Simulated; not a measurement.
# Ta3Ru: mixing Ta and Nb on one sublattice, part 3 of 4

Do Ta and Nb mix on the Ta sites of Ta3Ru? Both end members and a few ordered cells of 8 atoms are relaxed.

DFT PBEsol, scalar-relativistic, plane waves, PAW.

## Step 9: x = 0.833: Nb on atoms 1 2 3 5 6

The input, input.yaml:

```yaml
crystal:
  lattice:
    - [3.1923829295, 3.1923829295, 0.0]
    - [-3.1923829295, 3.1923829295, 0.0]
    - [0.0, 0.0, 6.3847658591]
  atoms:
    - { symbol: Nb, position: [0.5, 0.0, 0.25] }
    - { symbol: Nb, position: [0.0, 0.5, 0.75] }
    - { symbol: Nb, position: [0.5, 0.0, 0.75] }
    - { symbol: Ta, position: [0.0, 0.5, 0.25] }
    - { symbol: Nb, position: [0.0, 0.0, 0.5] }
    - { symbol: Nb, position: [0.5, 0.5, 0.0] }
    - { symbol: Ru, position: [0.5, 0.5, 0.5] }
    - { symbol: Ru, position: [0.0, 0.0, 0.0] }
basis:
  ecutwfc: 420
kpoints:
  mp_grid: { grid: [8, 8, 6] }
hamiltonian:
  xc: pbesol
scf:
  occupations: { method: gaussian, width: 0.1 }
output:
  forces: true
  stress: true
  eigenvalues: true
relax:
  adjacent_minimum: "off"
  f_tol: 0.015
  max_steps: 60
  cell: { stress_tol: 0.15 }
```

Started as:

```
> dft run input.yaml --threads 1 --pin off --max-ram 2560MiB --backend cpu --events-out ev --progress --plain --runs-dir out
```

Standard output:

```text
Warning: RAYON_NUM_THREADS=1 ignored (pool sized by the plan → 1); use --threads N
Engine: dft, aarch64-unknown-linux-gnu
Pseudopotentials: kind: paw
Pseudopotential: Nb, paw, valence charge 13, recommended cutoff 420 eV (normal), Nb.paw
Pseudopotential: Ta, paw, valence charge 13, recommended cutoff 420 eV (normal), Ta.paw
Pseudopotential: Ru, paw, valence charge 16, recommended cutoff 420 eV (normal), Ru.paw
Functional definition: PBEsol
  exchange = pbesol_x
  correlation = pbesol_c
Crystal: 8 atoms, lattice volume = 130.138 Å³
Basis set: ecut = 420 eV, 2509 PW (Γ), exchange–correlation on 64×64×90 points (8 copies of the dense FFT grid, shifted against one another)
Bands: 66, of which v1, the nominal top of the filled ones, is band 55 counted from 1 (54 counted from 0)
Symmetry: 8 space group operations
Space group: P-4m2 (ITA 115), of the structure as read, at distance tolerance 5.1e-5 Å
k-points: 60 of 384 (time reversal used)
Non-local potential: Nb, projectors of the file, l = 0: 3, l = 1: 2, l = 2: 2, l = 3: 1
Non-local potential: Ta, projectors of the file, l = 0: 3, l = 1: 2, l = 2: 2, l = 3: 1
Non-local potential: Ru, projectors of the file, l = 0: 3, l = 1: 2, l = 2: 2, l = 3: 1
PAW form: soft (Blöchl's): semilocal exchange-correlation on the pseudo side does not see the compensation charge
PAW frozen core: Nb, regenerated for the run's functional, and the local potential with it (the file was generated under x = pbe(κ = 0.804, μ = 0.2195149727645171), c = pbe(β = 0.06672455060314922))
PAW frozen core: Ta, regenerated for the run's functional, and the local potential with it (the file was generated under x = pbe(κ = 0.804, μ = 0.2195149727645171), c = pbe(β = 0.06672455060314922))
PAW frozen core: Ru, regenerated for the run's functional, and the local potential with it (the file was generated under x = pbe(κ = 0.804, μ = 0.2195149727645171), c = pbe(β = 0.06672455060314922))
PAW one-centre angular grid: Nb, 590 points (default); XC on 64 Gauss nodes
PAW one-centre angular grid: Ta, 590 points (default); XC on 64 Gauss nodes
PAW one-centre angular grid: Ru, 590 points (default); XC on 64 Gauss nodes
Initial density: superposition of atomic densities (neutral atoms: chi_scale 0, normalization atom), corrected by the library's trained network
Initial wavefunctions: pseudopotential atomic-orbital guess
Functional: x = pbesol(κ = 0.804, μ = 0.12345679012345678), c = pbesol(β = 0.046)
SCF iter   1: F=—  HF=-43918.567423 eV  |F-HF|=—  |Δ(HF+E_count)|=         —  Δρ=9.25e-3  dr2=1.66e-1  ethr=1.77e-3  ⟨swp⟩=4.1  Hψ=12621  notcnv=0  defer=2
preconditioner: auto → Kerker (q_TF=auto, 2.653 Å⁻¹)  [metal: Δε(μ)=0.011 eV  Ē_g=4.198 eV  σ=0.100 eV  W_gap=0.06  n_scr=36 (ndim 8)  ℏωp=22.1 eV  f_vac=0.000  D(μ)=3.81/eV (n_scr^D=28)]
SCF iter   2: F=—  HF=-43918.551810 eV  |F-HF|=—  |Δ(HF+E_count)|=   1.56e-2  Δρ=3.74e-3  dr2=2.67e-2  ethr=1.51e-4  ⟨swp⟩=1.0  Hψ=4560  notcnv=0  defer=12
SCF iter   3: F=—  HF=-43918.548319 eV  |F-HF|=—  |Δ(HF+E_count)|=   3.49e-3  Δρ=5.13e-4  dr2=1.89e-4  ethr=2.43e-5  ⟨swp⟩=2.0  Hψ=4782  notcnv=0  defer=12
SCF iter   4: F=—  HF=-43918.548323 eV  |F-HF|=—  |Δ(HF+E_count)|=   3.78e-6  Δρ=6.30e-5  dr2=3.98e-6  ethr=1.72e-7  ⟨swp⟩=2.1  Hψ=7064  notcnv=0  defer=12
SCF iter   5: F=—  HF=-43918.548370 eV  |F-HF|=—  |Δ(HF+E_count)|=   4.76e-5  Δρ=2.73e-5  dr2=1.52e-6  ethr=3.61e-9  ⟨swp⟩=2.0  Hψ=7075  notcnv=0  defer=12
SCF iter   6: F=-43918.548370 eV  HF=-43918.548370 eV  |F-HF|=5.60e-9  |Δ(HF+E_count)|=   1.66e-7  Δρ=3.65e-6  dr2=1.31e-8  ethr=9.09e-11  ⟨swp⟩=7.8  Hψ=17047  notcnv=0
SCF 1 converged in 6 iterations: F = -43918.548370 eV  dr2 = 1.31e-8
relax step   1: F+E_penalty+E_count = -43918.54836993 eV  Δ(F+E_penalty+E_count) = +0.000e0 eV  max|allowed force component| = 1.365e-1 eV/Å  Δτ_max = 0.0000 Å  P = -0.274 GPa  Ω = 130.138 Å³  (6 SCF iters, dr2 threshold 1.00e-7 eV, accepted)
[... 12 lines left out ...]
relax step   2: F+E_penalty+E_count = -43918.54573876 eV  Δ(F+E_penalty+E_count) = +2.631e-3 eV  max|allowed force component| = 2.476e-1 eV/Å  Δτ_max = 0.0265 Å  P = +0.690 GPa  Ω = 129.595 Å³  energy of the carried Pulay correction = +1.088e-4 eV  (6 SCF iters, dr2 threshold 8.00e-7 eV, rejected (line search))
[... 11 lines left out ...]
relax step   3: F+E_penalty+E_count = -43918.55109696 eV  Δ(F+E_penalty+E_count) = -2.727e-3 eV  max|allowed force component| = 2.019e-2 eV/Å  Δτ_max = 0.0130 Å  P = -0.053 GPa  Ω = 130.013 Å³  energy of the carried Pulay correction = +2.501e-5 eV  (7 SCF iters, accepted)
[... 12 lines left out ...]
relax step   4: F+E_penalty+E_count = -43918.55111935 eV  Δ(F+E_penalty+E_count) = -2.239e-5 eV  max|allowed force component| = 1.693e-2 eV/Å  Δτ_max = 0.0002 Å  P = -0.094 GPa  Ω = 130.036 Å³  energy of the carried Pulay correction = +2.042e-5 eV  (6 SCF iters, dr2 threshold 2.55e-8 eV, accepted)
[... 12 lines left out ...]
relax step   5: F+E_penalty+E_count = -43918.55117199 eV  Δ(F+E_penalty+E_count) = -5.264e-5 eV  max|allowed force component| = 7.991e-4 eV/Å  Δτ_max = 0.0013 Å  P = +0.013 GPa  Ω = 129.974 Å³  energy of the carried Pulay correction = +3.292e-5 eV  (6 SCF iters, dr2 threshold 1.79e-8 eV, accepted)
[... 16 lines left out ...]
relax step   6: F+E_penalty+E_count = -43918.55113711 eV  Δ(F+E_penalty+E_count) = +3.488e-5 eV  max|allowed force component| = 7.979e-4 eV/Å  Δτ_max = 0.0000 Å  P = +0.013 GPa  Ω = 129.974 Å³  stress off target by 1.49e-2 GPa  SCF on the basis re-selected at this cell (its energy is not comparable with the rows above)  (7 SCF iters)
basis re-selected at this cell: Δ(F+E_penalty+E_count) = +3.488e-5 eV, ΔP = +0.000 GPa vs the last step (what re-selecting the basis moved, of the pressure what is left beyond the Pulay correction that the steps carried, after the strain that the cell walked since its last selection, with what the two solves' SCF thresholds leave and, on support functions, any second-order correction that the steps lacked; it is no measure of the basis error at this ecutwfc). This SCF's stress stands 1.49e-2 GPa from its target on what of the cell is left free (relax.cell.stress_tol is 1.50e-1 GPa) and its largest allowed force component is 7.98e-4 eV/Å (relax.f_tol is 1.50e-2 eV/Å): within both
SCF converged after 7 iterations
Free energy (F): -43918.551137 eV
Harris-Foulkes:  -43918.551137 eV  (|F-HF|=7.28e-12)
Internal energy: -43918.531717 eV  (E = F + TS)
E sigma→0 (E₀):  -43918.541427 eV
Entropy (-TS):   -0.019420 eV (-2.428 meV/atom)
Fermi energy:    19.999570 eV
--- Per-component energies (eV) ---
  E_band       = -516.723400
  E_kinetic    = 3378.621834
  E_local      = -6653.748036  (includes V_loc(G=0)·N_el)
  E_nonlocal   = 1314.155401
  E_hartree    = 2149.412411
  E_xc         = -1472.691679
  E_vxc        = -1749.450990  (∫ρ·V_xc dr)
  E_paw        = -30160.611051  (= ΣΔE_a)
  E_vpaw       = -1105.126215  (= ΣTr[D̂ρ^β])
  E_aug_tail   = -0.000219  (compensation charges beyond the density's cutoff)
  E_ewald      = -12475.334162
  E_core_change = 1.663783  (= ΣΔE_core)
  E_smearing   = -0.019420  (= −TS)
  E_closure    = -0.000000  (closes the sum)
  Σ components = -43918.551137   (vs F -43918.551137, Δ=0.00e0)
--- Forces (eV/Å), atoms counted from 1 ---
  atom   1  Nb     0.00000000    -0.00000000     0.00000000
  atom   2  Nb     0.00000000    -0.00000000     0.00000000
  atom   3  Nb    -0.00000000     0.00000000    -0.00000000
  atom   4  Ta    -0.00000000     0.00000000    -0.00000000
  atom   5  Nb    -0.00000000     0.00000000     0.00079790
  atom   6  Nb    -0.00000000     0.00000000    -0.00079790
  atom   7  Ru     0.00000000     0.00000000     0.00031981
  atom   8  Ru     0.00000000     0.00000000    -0.00031981
  max |Σ_I F_I| component: 3.60e-17 eV/Å
--- Stress (GPa, compression-positive) ---
        0.014934       0.000000       0.000000
        0.000000       0.014934       0.000000
        0.000000       0.000000       0.008350
  P = ⅓ Tr σ = 0.0127 GPa (0.127 kbar)
--- Band table (eV; the first three rows and the last of 60) ---
  k-point 0: bands = ["-52.6490", "-52.6486", "-47.4839", "-34.5744", "-34.5043", "-34.4402", "-33.9381", "-33.8762", "-22.6745", "-22.6745", "-22.6698", "-22.6698", "-22.6677", "-22.6607", "-14.0787", "-14.0787", "-14.0644", "-11.0906", "-11.0906", "-10.8501", "-10.8069", "-10.8069", "-10.8063", "-10.5884", "-10.5884", "-10.5413", "-10.1687", "-9.9298", "-9.9298", "-9.9115", "-9.7845", "-9.7845", "12.9784", "15.0870", "15.0909", "15.1244", "15.1584", "16.5841", "16.6638", "16.9633", "16.9633", "17.2578", "17.3793", "17.3797", "17.3797", "18.1553", "18.1553", "18.1592", "18.3004", "19.5970", "19.5970", "19.5994", "19.6080", "19.6080", "20.3136", "20.5449", "20.5449", "20.9159", "20.9195", "21.3050", "22.0571", "22.0571", "22.4013", "22.5194", "23.1925", "23.7823"]
[... 3 lines left out ...]
--- Relaxed structure (5 steps of the walk, 4 accepted, 1 SCFs on fresh bases) ---
  F+E_penalty+E_count = -43918.55113711 eV   max|allowed force component| = 7.979e-4 eV/Å   (the final SCF, on the basis selected at the relaxed cell)
  cell:  # Å, volume = 129.9737 Å³
    - [3.190732216159125, 3.190732216159125, 9.099448790788772e-35]
    - [-3.190732216159125, 3.190732216159125, 2.7298346372366318e-34]
    - [-1.819889758186258e-34, 3.639779516372516e-34, 6.383294888187485]
  atoms:
    - { symbol: Nb, position: [0.49999999999999994, -2.1388778909856717e-35, 0.25] }
    - { symbol: Nb, position: [-2.1388778909856717e-35, 0.49999999999999994, 0.7499999999999999] }
    - { symbol: Nb, position: [0.49999999999999994, -6.416633672957015e-35, 0.7499999999999999] }
    - { symbol: Ta, position: [-7.129592969952239e-36, 0.49999999999999994, 0.25] }
    - { symbol: Nb, position: [2.863266805347109e-35, 1.9913254736776194e-35, 0.5016023395466662] }
    - { symbol: Nb, position: [0.49999999999999994, 0.49999999999999994, -0.0016023395466661997] }
    - { symbol: Ru, position: [0.49999999999999994, 0.49999999999999994, 0.4981987285411607] }
    - { symbol: Ru, position: [3.146058588591267e-35, 1.5200058349373535e-35, 0.0018012714588392347] }
```

It took 4.9 min on 1 thread of Arm Neoverse V2, shared host; peak memory 0.64 GiB.

Step by step:

```csv
step,energy from step 1 (eV/cell),largest force component (eV/Å),pressure (GPa),volume (Å³)
1,0.0000,0.1365,-0.27,130.14
2,0.0026,0.2476,0.69,129.60
3,-0.0027,0.0202,-0.05,130.01
4,-0.0027,0.0169,-0.09,130.04
5,-0.0028,0.0008,0.01,129.97
6,-0.0028,0.0008,0.01,129.97
```

Step 1 is the start. Step 6 repeats the geometry before it on a plane-wave basis chosen anew for that cell, so its energy need not be comparable with the rows above. Step 2 was tried and not accepted.

|  | before | after | change |
| --- | --- | --- | --- |
| a (Å) | 4.515 | 4.512 | -0.1 % |
| b (Å) | 4.515 | 4.512 | -0.1 % |
| c (Å) | 6.385 | 6.383 | 0.0 % |
| volume (Å³/atom) | 16.27 | 16.25 | -0.1 % |
| shortest distance (Å) | 2.765 | 2.757 | -0.3 % |
| space group (0.01 Å) | P-4m2 | P-4m2 | same |

The run keeps the 8 symmetry operations of the start, so it could not have lowered the symmetry.

## Step 10: 2 of 6 sites taken by Nb (atoms 1 6)

The input, input.yaml:

```yaml
crystal:
  lattice:
    - [3.1946371897, 3.1946371897, 0.0]
    - [-3.1946371897, 3.1946371897, 0.0]
    - [0.0, 0.0, 6.3892743794]
  atoms:
    - { symbol: Nb, position: [0.5, 0.0, 0.25] }
    - { symbol: Ta, position: [0.0, 0.5, 0.75] }
    - { symbol: Ta, position: [0.5, 0.0, 0.75] }
    - { symbol: Ta, position: [0.0, 0.5, 0.25] }
    - { symbol: Ta, position: [0.0, 0.0, 0.5] }
    - { symbol: Nb, position: [0.5, 0.5, 0.0] }
    - { symbol: Ru, position: [0.5, 0.5, 0.5] }
    - { symbol: Ru, position: [0.0, 0.0, 0.0] }
basis:
  ecutwfc: 420
kpoints:
  mp_grid: { grid: [8, 8, 6] }
hamiltonian:
  xc: pbesol
scf:
  occupations: { method: gaussian, width: 0.1 }
output:
  forces: true
  stress: true
  eigenvalues: true
relax:
  adjacent_minimum: "off"
  f_tol: 0.015
  max_steps: 60
  cell: { stress_tol: 0.15 }
```

Started as:

```
> dft run input.yaml --threads 1 --pin off --max-ram 2560MiB --backend cpu --events-out ev --progress --plain --runs-dir out
```

Standard output:

```text
Warning: RAYON_NUM_THREADS=1 ignored (pool sized by the plan → 1); use --threads N
[... 8 set-up lines as earlier in the session ...]
Crystal: 8 atoms, lattice volume = 130.414 Å³
Basis set: ecut = 420 eV, 2509 PW (Γ), exchange–correlation on 64×64×90 points (8 copies of the dense FFT grid, shifted against one another)
Bands: 66, of which v1, the nominal top of the filled ones, is band 55 counted from 1 (54 counted from 0)
Symmetry: 4 space group operations
Space group: Pmm2 (ITA 25), of the structure as read, at distance tolerance 5.1e-5 Å
k-points: 100 of 384 (time reversal used)
[... 13 set-up lines as earlier in the session ...]
SCF iter   1: F=—  HF=-59851.764802 eV  |F-HF|=—  |Δ(HF+E_count)|=         —  Δρ=1.06e-2  dr2=2.38e-1  ethr=1.77e-3  ⟨swp⟩=4.2  Hψ=21319  notcnv=0  defer=14
preconditioner: auto → Kerker (q_TF=auto, 2.652 Å⁻¹)  [metal: Δε(μ)=0.013 eV  Ē_g=4.420 eV  σ=0.100 eV  W_gap=0.07  n_scr=36 (ndim 8)  ℏωp=22.1 eV  f_vac=0.000  D(μ)=4.10/eV (n_scr^D=28)]
SCF iter   2: F=—  HF=-59851.743630 eV  |F-HF|=—  |Δ(HF+E_count)|=   2.12e-2  Δρ=4.41e-3  dr2=4.25e-2  ethr=2.16e-4  ⟨swp⟩=1.0  Hψ=7602  notcnv=0  defer=27
SCF iter   3: F=—  HF=-59851.738799 eV  |F-HF|=—  |Δ(HF+E_count)|=   4.83e-3  Δρ=5.54e-4  dr2=3.48e-4  ethr=3.87e-5  ⟨swp⟩=2.0  Hψ=7862  notcnv=0  defer=27
SCF iter   4: F=—  HF=-59851.738794 eV  |F-HF|=—  |Δ(HF+E_count)|=   4.59e-6  Δρ=7.19e-5  dr2=6.66e-6  ethr=3.16e-7  ⟨swp⟩=2.0  Hψ=11646  notcnv=0  defer=27
SCF iter   5: F=—  HF=-59851.738873 eV  |F-HF|=—  |Δ(HF+E_count)|=   7.86e-5  Δρ=3.10e-5  dr2=2.14e-6  ethr=6.05e-9  ⟨swp⟩=2.0  Hψ=11837  notcnv=0  defer=27
SCF iter   6: F=—  HF=-59851.738873 eV  |F-HF|=—  |Δ(HF+E_count)|=   2.37e-7  Δρ=6.00e-6  dr2=1.08e-7  ethr=1.94e-9  ⟨swp⟩=2.0  Hψ=7031  notcnv=0  defer=27
SCF iter   7: F=-59851.738873 eV  HF=-59851.738873 eV  |F-HF|=3.12e-9  |Δ(HF+E_count)|=   1.55e-8  Δρ=1.24e-6  dr2=3.90e-9  ethr=9.09e-11  ⟨swp⟩=9.4  Hψ=24390  notcnv=0
SCF 1 converged in 7 iterations: F = -59851.738873 eV  dr2 = 3.90e-9
relax step   1: F+E_penalty+E_count = -59851.73887255 eV  Δ(F+E_penalty+E_count) = +0.000e0 eV  max|allowed force component| = 1.582e-1 eV/Å  Δτ_max = 0.0000 Å  P = -0.123 GPa  Ω = 130.414 Å³  (7 SCF iters, dr2 threshold 1.00e-7 eV, accepted)
[... 13 lines left out ...]
relax step   2: F+E_penalty+E_count = -59851.71412948 eV  Δ(F+E_penalty+E_count) = +2.474e-2 eV  max|allowed force component| = 5.272e-1 eV/Å  Δτ_max = 0.0295 Å  P = +0.386 GPa  Ω = 130.166 Å³  energy of the carried Pulay correction = +7.247e-5 eV  (6 SCF iters, dr2 threshold 8.00e-7 eV, rejected (line search))
[... 12 lines left out ...]
relax step   3: F+E_penalty+E_count = -59851.74330206 eV  Δ(F+E_penalty+E_count) = -4.430e-3 eV  max|allowed force component| = 1.654e-2 eV/Å  Δτ_max = 0.0094 Å  P = -0.038 GPa  Ω = 130.359 Å³  energy of the carried Pulay correction = +1.593e-5 eV  (8 SCF iters, accepted)
[... 12 lines left out ...]
relax step   4: F+E_penalty+E_count = -59851.74331714 eV  Δ(F+E_penalty+E_count) = -1.509e-5 eV  max|allowed force component| = 2.834e-3 eV/Å  Δτ_max = 0.0012 Å  P = -0.001 GPa  Ω = 130.340 Å³  energy of the carried Pulay correction = +2.159e-5 eV  (6 SCF iters, dr2 threshold 1.71e-8 eV, accepted)
[... 14 lines left out ...]
relax step   5: F+E_penalty+E_count = -59851.74329866 eV  Δ(F+E_penalty+E_count) = +1.848e-5 eV  max|allowed force component| = 2.841e-3 eV/Å  Δτ_max = 0.0000 Å  P = -0.001 GPa  Ω = 130.340 Å³  stress off target by 1.34e-1 GPa  SCF on the basis re-selected at this cell (its energy is not comparable with the rows above)  (7 SCF iters)
basis re-selected at this cell: Δ(F+E_penalty+E_count) = +1.848e-5 eV, ΔP = -0.000 GPa vs the last step (what re-selecting the basis moved, of the pressure what is left beyond the Pulay correction that the steps carried, after the strain that the cell walked since its last selection, with what the two solves' SCF thresholds leave and, on support functions, any second-order correction that the steps lacked; it is no measure of the basis error at this ecutwfc). This SCF's stress stands 1.34e-1 GPa from its target on what of the cell is left free (relax.cell.stress_tol is 1.50e-1 GPa) and its largest allowed force component is 2.84e-3 eV/Å (relax.f_tol is 1.50e-2 eV/Å): within both
SCF converged after 7 iterations
Free energy (F): -59851.743299 eV
Harris-Foulkes:  -59851.743299 eV  (|F-HF|=7.28e-12)
Internal energy: -59851.721744 eV  (E = F + TS)
E sigma→0 (E₀):  -59851.732522 eV
Entropy (-TS):   -0.021554 eV (-2.694 meV/atom)
Fermi energy:    20.260321 eV
--- Per-component energies (eV) ---
  E_band       = -628.106314
  E_kinetic    = 3290.040297
  E_local      = -6241.912991  (includes V_loc(G=0)·N_el)
  E_nonlocal   = 1003.096588
  E_hartree    = 2083.608123
  E_xc         = -1599.507135
  E_vxc        = -1722.432758  (∫ρ·V_xc dr)
  E_paw        = -45925.262586  (= ΣΔE_a)
  E_vpaw       = -1124.113925  (= ΣTr[D̂ρ^β])
  E_aug_tail   = 0.000225  (compensation charges beyond the density's cutoff)
  E_ewald      = -12463.522862
  E_core_change = 1.738596  (= ΣΔE_core)
  E_smearing   = -0.021554  (= −TS)
  E_closure    = 0.000000  (closes the sum)
  Σ components = -59851.743299   (vs F -59851.743299, Δ=0.00e0)
--- Forces (eV/Å), atoms counted from 1 ---
  atom   1  Nb     0.00000000     0.00000000    -0.00102494
  atom   2  Ta     0.00000000    -0.00000000    -0.00248870
  atom   3  Ta     0.00000000     0.00000000    -0.00229567
  atom   4  Ta     0.00000000     0.00000000     0.00015825
  atom   5  Ta    -0.00000000     0.00000000     0.00168109
  atom   6  Nb     0.00000000    -0.00000000     0.00254337
  atom   7  Ru     0.00000000    -0.00000000     0.00284105
  atom   8  Ru     0.00000000    -0.00000000    -0.00141444
  max |Σ_I F_I| component: 2.27e-10 eV/Å
--- Stress (GPa, compression-positive) ---
       -0.069014      -0.001749      -0.000000
       -0.001749      -0.069014       0.000000
       -0.000000       0.000000       0.134145
  P = ⅓ Tr σ = -0.0013 GPa (-0.013 kbar)
--- Band table (eV; the first three rows and the last of 100) ---
  k-point 0: bands = ["-52.4238", "-52.4105", "-47.1908", "-47.1616", "-47.1284", "-46.5469", "-34.1728", "-33.5289", "-22.4490", "-22.4479", "-22.4370", "-22.4296", "-22.4281", "-22.4278", "-14.0426", "-13.9953", "-13.8826", "-13.7930", "-13.7918", "-13.7318", "-13.6737", "-13.6329", "-13.6271", "-13.1066", "-13.0750", "-12.9101", "-10.5169", "-10.3621", "-10.2708", "-9.7242", "-9.6973", "-9.5455", "12.4380", "15.0913", "15.2977", "15.3415", "15.3530", "16.3881", "16.5671", "17.2505", "17.2514", "17.5385", "17.5552", "17.5566", "17.5649", "18.4233", "18.4241", "18.4411", "18.6685", "19.9195", "19.9257", "19.9786", "20.0273", "20.0384", "20.6359", "20.9777", "20.9814", "21.2374", "21.2460", "21.3558", "22.0525", "22.0627", "22.8710", "23.1490", "23.7593", "24.3530"]
[... 3 lines left out ...]
--- Relaxed structure (4 steps of the walk, 3 accepted, 1 SCFs on fresh bases) ---
  F+E_penalty+E_count = -59851.74329866 eV   max|allowed force component| = 2.841e-3 eV/Å   (the final SCF, on the basis selected at the relaxed cell)
  cell:  # Å, volume = 130.3400 Å³
    - [3.1956452276459903, 3.1956452276459903, -2.2748621977090695e-34]
    - [-3.195950257403401, 3.195950257403401, -1.5165747984727123e-35]
    - [-2.1232047178617985e-34, -2.426519677556341e-34, 6.381006883685867]
  atoms:
    - { symbol: Nb, position: [0.5, 1.1813344067310776e-36, 0.24894822234114933] }
    - { symbol: Ta, position: [5.34598444088836e-35, 0.49999999999999994, 0.7509848149395222] }
    - { symbol: Ta, position: [0.5, 3.564111855585334e-36, 0.7510822554709243] }
    - { symbol: Ta, position: [1.771532023127758e-35, 0.49999999999999994, 0.24885849617754607] }
    - { symbol: Ta, position: [1.5895813183183905e-35, -2.2371885220777344e-35, 0.4986675987572904] }
    - { symbol: Nb, position: [0.5, 0.5, 0.0014053976609156216] }
    - { symbol: Ru, position: [0.5, 0.5, 0.5016210296588745] }
    - { symbol: Ru, position: [-1.5189332597264617e-35, -2.1429911106218292e-35, -0.0015678150062223056] }
```

It took 7.1 min on 1 thread of Arm Neoverse V2, shared host; peak memory 0.83 GiB.

Relaxation path:

| step | E - E(step 1) (eV/cell) | largest force component (eV/Å) | pressure (GPa) | volume (Å³) |
| --- | --- | --- | --- | --- |
| 1 | 0.0000 | 0.1582 | -0.12 | 130.41 |
| 2 | 0.0247 | 0.5272 | 0.39 | 130.17 |
| 3 | -0.0044 | 0.0165 | -0.04 | 130.36 |
| 4 | -0.0044 | 0.0028 | 0.00 | 130.34 |
| 5 | -0.0044 | 0.0028 | 0.00 | 130.34 |

Step 1 is the start. Step 5 repeats the geometry before it on a plane-wave basis chosen anew for that cell, so its energy need not be comparable with the rows above. Step 2 was tried and not accepted.

|  | before | after | change |
| --- | --- | --- | --- |
| a (Å) | 4.518 | 4.519 | 0.0 % |
| b (Å) | 4.518 | 4.520 | 0.0 % |
| c (Å) | 6.389 | 6.381 | -0.1 % |
| volume (Å³/atom) | 16.30 | 16.29 | -0.1 % |
| shortest distance (Å) | 2.767 | 2.756 | -0.4 % |
| space group (0.01 Å) | Pmm2 | Pmm2 | same |

Forces and stress were held to the start's 4 operations: a distortion of lower symmetry was not tested.

(Part 3 of 4 ends here.)
